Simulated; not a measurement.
**AlGe (quartet): one geometry, many settings**

What do other methods and options give for AlGe (quartet) at this geometry, and how long do they take?

Method: the settings change from run to run; program: unnamed code, Gaussian basis.

10 further runs of the same task are left out: 3 that didn't finish, 7 set aside as unsound or not needed. Runs told in other sessions of the task aren't counted.

### Step 1. The system

The geometry is a PBE0/def2-TZVP stationary point (not a proven minimum) of the parent state, kept for this charge and spin. No spin-orbit coupling is included. The filled d shell of Ge may be among the frozen orbitals whatever the setting's name suggests.

2 atoms, charge 0, spin multiplicity 4.

Atoms are counted from 1 here; the program's logs count them from 0.

Bond lengths: Ge1–Al2 2.446 Å.

### Step 2. BCCD on UHF/6-31G*

The input, in.yaml:

```yaml
crystal:
  periodic: [false, false, false]
  atoms:
    - {symbol: Ge, position_ang: [0.000000, 0.000000, 0.000000]}
    - {symbol: Al, position_ang: [0.000000, 0.000000, 2.446378]}
basis:
  gaussian: {orbitals: "6-31G*"}
magnetization: {spin_polarized: true, initial_magnetization: 3}
correlation: {method: bccd, electrons: outside_noble_gas}
accuracy: high
scf: {lower_state_search: off}
```

On the command line:

```sh
$ dft run in.yaml --threads 1 --pin off --events-out ev --progress --plain --max-ram 2393MiB
```

The log of the run:

```text
Functional definition: HF
  name "HF"
  cite "Fock, Z. Phys. 61, 126 (1930) doi:10.1007/BF01340294"
  parent pbe
  exchange = exact_x
  correlation = 0
these checks for a lower state are left out or cut short: stability, starts, cluster_reference, orbital_swaps, neighbouring_geometries, increment
858 factors; integrals over basis functions are off by at most 3.9e-9 eV
mean field evaluation 1: about -63046.8857 eV, gradient 5.3e0 eV
mean field evaluation 2: about -63046.9634 eV, gradient 5.5e0 eV
mean field evaluation 4: about -63047.4002 eV, gradient 1.3e0 eV
mean field evaluation 8: about -63047.4381 eV, gradient 1.4e-1 eV
mean field evaluation 16: about -63047.4401 eV, gradient 1.7e-8 eV
mean field -63047.44007858 eV, -2316.9506877980 hartree, gradient 4.2e-8 eV, S^2 3.769582; 0 other end points of the search recorded, 0 dependent functions left out
19 core orbitals not correlated: weight in the atoms' cores, before any rotation towards them, 1.000 or more for the frozen orbitals, at most 0.000 for the correlated occupied ones
reference -63047.44007858 eV, -2316.9506877980 hartree; 5, 2 occupied and 30, 33 virtual orbitals, 858 factors
second order -2.50830682 eV of doubles, -0.00000000 eV of singles
cycle   1  -3.00967307 eV  change   -5.0e-1 eV  update   8.0e-2
cycle   2  -3.22084249 eV  change   -2.1e-1 eV  update   3.7e-2
cycle   3  -3.23924151 eV  change   -1.8e-2 eV  update   1.7e-2
cycle   4  -3.23592291 eV  change    3.3e-3 eV  update   9.9e-3
cycle   5  -3.23431383 eV  change    1.6e-3 eV  update   5.8e-3
cycle   6  -3.23164867 eV  change    2.7e-3 eV  update   2.7e-3
cycle   7  -3.23140126 eV  change    2.5e-4 eV  update   1.2e-3
cycle   8  -3.23170029 eV  change   -3.0e-4 eV  update   4.7e-4
cycle   9  -3.23134254 eV  change    3.6e-4 eV  update   1.5e-4
cycle  10  -3.23146740 eV  change   -1.2e-4 eV  update   4.8e-5
cycle  11  -3.23146780 eV  change   -4.0e-7 eV  update   2.0e-5
cycle  12  -3.23146282 eV  change    5.0e-6 eV  update   6.6e-6
cycle  13  -3.23145906 eV  change    3.8e-6 eV  update   2.2e-6
cycle  14  -3.23145870 eV  change    3.6e-7 eV  update   7.6e-7
cycle  15  -3.23145875 eV  change   -4.9e-8 eV  update   2.8e-7
cycle  16  -3.23145881 eV  change   -6.1e-8 eV  update   1.1e-7
cycle  17  -3.23145888 eV  change   -7.1e-8 eV  update   5.5e-8
cycle  18  -3.23145886 eV  change    2.5e-8 eV  update   3.1e-8
cycle  19  -3.23145888 eV  change   -2.5e-8 eV  update   9.8e-8
cycle  20  -3.23145887 eV  change    1.2e-8 eV  update   3.8e-8
cycle  21  -3.23145887 eV  change    4.1e-9 eV  update   1.4e-8
cycle  22  -3.23145887 eV  change  -4.3e-10 eV  update   5.1e-9
cycle  23  -3.23145887 eV  change  -6.6e-10 eV  update   2.4e-9
cycle  24  -3.23145887 eV  change  -7.3e-10 eV  update   1.1e-9
cycle  25  -3.23145887 eV  change  -2.7e-10 eV  update  4.0e-10
Total energy: -63050.67153745 eV, -2317.0694417211 hartree
Checks for a lower state left out: stability, starts, cluster_reference, orbital_swaps, neighbouring_geometries, increment
```

It took 2 s on 1 thread of INTEL XEON PLATINUM 8581C at 2.10GHz, shared host.

From the report: ⟨S²⟩ of the determinant 3.770 (pure quartet: 3.75); correlation -3.2315 eV; largest double amplitude 0.08.

### Step 3. BCCD(T) on UHF/cc-pVDZ

The input, in.yaml:

```yaml
crystal:
  periodic: [false, false, false]
  atoms:
    - {symbol: Ge, position_ang: [0.000000, 0.000000, 0.000000]}
    - {symbol: Al, position_ang: [0.000000, 0.000000, 2.446378]}
basis:
  gaussian: {orbitals: cc-pVDZ}
magnetization: {spin_polarized: true, initial_magnetization: 3}
correlation: {method: bccd_t, electrons: valence}
output: {forces: true}
```

Same command.

The log of the run:

```text
Functional definition: HF
  name "HF"
  cite "Fock, Z. Phys. 61, 126 (1930) doi:10.1007/BF01340294"
  parent pbe
  exchange = exact_x
  correlation = 0
511 factors; integrals over basis functions are off by at most 6.6e-4 eV
mean field evaluation 1: about -63054.3206 eV, gradient 4.9e0 eV
mean field evaluation 2: about -63054.3551 eV, gradient 5.0e0 eV
mean field evaluation 4: about -63054.7585 eV, gradient 9.0e-1 eV
mean field evaluation 8: about -63054.7860 eV, gradient 2.0e-2 eV
mean field evaluation 16: about -63054.7342 eV, gradient 3.0e-1 eV
mean field evaluation 32: about -63054.5712 eV, gradient 1.3e0 eV
mean field evaluation 64: about -63052.3773 eV, gradient 1.1e-1 eV
mean field evaluation 96: about -63052.3688 eV, gradient 8.4e-2 eV
mean field evaluation 128: about -63052.5580 eV, gradient 7.2e-4 eV
mean field -63054.78602104 eV, -2317.2206462042 hartree, gradient 3.8e-6 eV, S^2 3.769318; 5 other end points of the search recorded, 0 dependent functions left out
determinant -63054.78602104 eV, -2317.2206462042 hartree, with singles and doubles -63058.52649524 eV, -2317.3581060955 hartree
determinant -63052.55797881 eV, -2317.1387671625 hartree, with singles and doubles -63055.93661244 eV, -2317.2629296583 hartree
14 core orbitals not correlated: weight in the atoms' cores, before any rotation towards them, 1.000 or more for the frozen orbitals, at most 0.000 for the correlated occupied ones
reference -63054.78602104 eV, -2317.2206462042 hartree; 10, 7 occupied and 21, 24 virtual orbitals, 511 factors
second order -3.00877965 eV of doubles, -0.00000000 eV of singles
cycle   1  -3.73099806 eV  change    9.5e-3 eV  update   1.2e-2
cycle   2  -3.72775508 eV  change    3.2e-3 eV  update   3.6e-3
cycle   3  -3.72564706 eV  change    2.1e-3 eV  update   2.7e-3
cycle   4  -3.72436323 eV  change    1.3e-3 eV  update   1.6e-3
cycle   5  -3.72461381 eV  change   -2.5e-4 eV  update   8.7e-4
cycle   6  -3.72456908 eV  change    4.5e-5 eV  update   2.7e-4
cycle   7  -3.72458536 eV  change   -1.6e-5 eV  update   8.0e-5
cycle   8  -3.72459371 eV  change   -8.4e-6 eV  update   2.7e-5
cycle   9  -3.72458974 eV  change    4.0e-6 eV  update   1.1e-5
cycle  10  -3.72459016 eV  change   -4.2e-7 eV  update   3.7e-6
cycle  11  -3.72458973 eV  change    4.4e-7 eV  update   9.5e-7
cycle  12  -3.72458994 eV  change   -2.2e-7 eV  update   3.3e-7
perturbative correction -0.18328104 eV, -0.0067354539 hartree
the calculation of the forces begins
Total energy: -63058.69389202 eV, -2317.3642578138 hartree
Atom 0 at     0.000000     0.000000     0.000000 Å, force    -0.000000    -0.000000    -0.469648 eV/Å
Atom 1 at     0.000000     0.000000     2.446378 Å, force    -0.000000     0.000000     0.469648 eV/Å
Dipole moment:    -0.000000    -0.000000     0.226589 e Å
```

Wall time 6 s (1 thread of INTEL XEON PLATINUM 8581C at 2.10GHz, shared host).

From the report: ⟨S²⟩ of the determinant 3.769 (pure quartet: 3.75); correlation -3.9079 eV; largest double amplitude 0.08.

### Step 4. BCCD(T) on UHF/cc-pVDZ

Changes to in.yaml since step 3:

```diff
@@ -8,3 +8,2 @@
 magnetization: {spin_polarized: true, initial_magnetization: 3}
-correlation: {method: bccd_t, electrons: valence}
-output: {forces: true}
+correlation: {method: bccd_t, electrons: outside_noble_gas}
```

Same command.

The log of the run:

```text
Functional definition: HF
  name "HF"
  cite "Fock, Z. Phys. 61, 126 (1930) doi:10.1007/BF01340294"
  parent pbe
  exchange = exact_x
  correlation = 0
511 factors; integrals over basis functions are off by at most 6.6e-4 eV
mean field evaluation 1: about -63054.3206 eV, gradient 4.9e0 eV
mean field evaluation 2: about -63054.3551 eV, gradient 5.0e0 eV
mean field evaluation 4: about -63054.7585 eV, gradient 9.0e-1 eV
mean field evaluation 8: about -63054.7860 eV, gradient 2.0e-2 eV
mean field evaluation 16: about -63054.7342 eV, gradient 3.0e-1 eV
mean field evaluation 32: about -63054.5712 eV, gradient 1.3e0 eV
mean field evaluation 64: about -63052.3773 eV, gradient 1.1e-1 eV
mean field evaluation 96: about -63052.3688 eV, gradient 8.4e-2 eV
mean field evaluation 128: about -63052.5580 eV, gradient 7.2e-4 eV
mean field -63054.78602104 eV, -2317.2206462042 hartree, gradient 3.8e-6 eV, S^2 3.769318; 5 other end points of the search recorded, 0 dependent functions left out
determinant -63054.78602104 eV, -2317.2206462042 hartree, with singles and doubles -63058.07313469 eV, -2317.3414454028 hartree
determinant -63052.55797881 eV, -2317.1387671625 hartree, with singles and doubles -63055.48975792 eV, -2317.2465080574 hartree
19 core orbitals not correlated: weight in the atoms' cores, before any rotation towards them, 1.000 or more for the frozen orbitals, at most 0.000 for the correlated occupied ones
reference -63054.78602104 eV, -2317.2206462042 hartree; 5, 2 occupied and 21, 24 virtual orbitals, 511 factors
second order -2.53333742 eV of doubles, -0.00000000 eV of singles
cycle   1  -3.28019849 eV  change    6.9e-3 eV  update   1.2e-2
cycle   2  -3.27693038 eV  change    3.3e-3 eV  update   3.6e-3
cycle   3  -3.27465505 eV  change    2.3e-3 eV  update   2.6e-3
cycle   4  -3.27356916 eV  change    1.1e-3 eV  update   1.6e-3
cycle   5  -3.27380409 eV  change   -2.3e-4 eV  update   8.4e-4
cycle   6  -3.27376187 eV  change    4.2e-5 eV  update   2.6e-4
cycle   7  -3.27378013 eV  change   -1.8e-5 eV  update   7.8e-5
cycle   8  -3.27378458 eV  change   -4.4e-6 eV  update   2.7e-5
cycle   9  -3.27378228 eV  change    2.3e-6 eV  update   1.0e-5
cycle  10  -3.27378204 eV  change    2.4e-7 eV  update   3.4e-6
perturbative correction -0.15206427 eV, -0.0055882589 hartree
Total energy: -63058.21186735 eV, -2317.3465437339 hartree
```

It took 2.7 s on 1 thread of INTEL XEON PLATINUM 8581C at 2.10GHz, shared host.

From the report: ⟨S²⟩ of the determinant 3.769 (pure quartet: 3.75); correlation -3.4258 eV; largest double amplitude 0.08.

### Step 5. CASSCF(5,9)/cc-pVDZ

The input, in.yaml:

```yaml
crystal:
  periodic: [false, false, false]
  atoms:
    - {symbol: Ge, position_ang: [0.000000, 0.000000, 0.000000]}
    - {symbol: Al, position_ang: [0.000000, 0.000000, 2.446378]}
basis:
  gaussian: {orbitals: cc-pVDZ}
magnetization: {spin_polarized: false, initial_magnetization: 3}
correlation: {active_space: {window: {electrons: 5, orbitals: 9}}}
output: {forces: true}
```

Launched as before.

The log of the run:

```text
Functional definition: HF
  name "HF"
  cite "Fock, Z. Phys. 61, 126 (1930) doi:10.1007/BF01340294"
  parent pbe
  exchange = exact_x
  correlation = 0
511 factors; integrals over basis functions are off by at most 6.6e-4 eV
mean field evaluation 1: about -63054.3661 eV, gradient 3.9e0 eV
mean field evaluation 2: about -63054.3984 eV, gradient 4.0e0 eV
mean field evaluation 4: about -63054.6664 eV, gradient 1.0e0 eV
mean field evaluation 8: about -63054.6914 eV, gradient 2.2e-1 eV
mean field -63054.69772407 eV, -2317.2174013505 hartree, gradient 8.3e-6 eV, S^2 3.750000; 0 other end points of the search recorded, 0 dependent functions left out
reference -63054.69772407 eV, -2317.2174013505 hartree; 24, 21 occupied and 21, 24 virtual orbitals, 511 factors
state -63055.99474286 eV, -2317.2650659119 hartree
the calculation of the forces begins
Total energy: -63055.99474286 eV, -2317.2650659119 hartree
Atom 0 at     0.000000     0.000000     0.000000 Å, force     0.000000    -0.000000    -0.570852 eV/Å
Atom 1 at     0.000000     0.000000     2.446378 Å, force    -0.000000     0.000000     0.570852 eV/Å
Dipole moment:    -0.000003     0.006151     0.282501 e Å
```

It took 12 s on 1 thread of INTEL XEON PLATINUM 8581C at 2.10GHz, shared host.

From the report: 1,134 determinants; active occupations 1.90, 1.00, 0.99, 0.98, 0.05, 0.05, 0.03, 0.01, 0.01.

(Part 1 of 2 ends here.)

Hardware used for the timed runs behind this: one thread of Intel Xeon Platinum 8581C. The machines were shared with other jobs. The program was a development build.
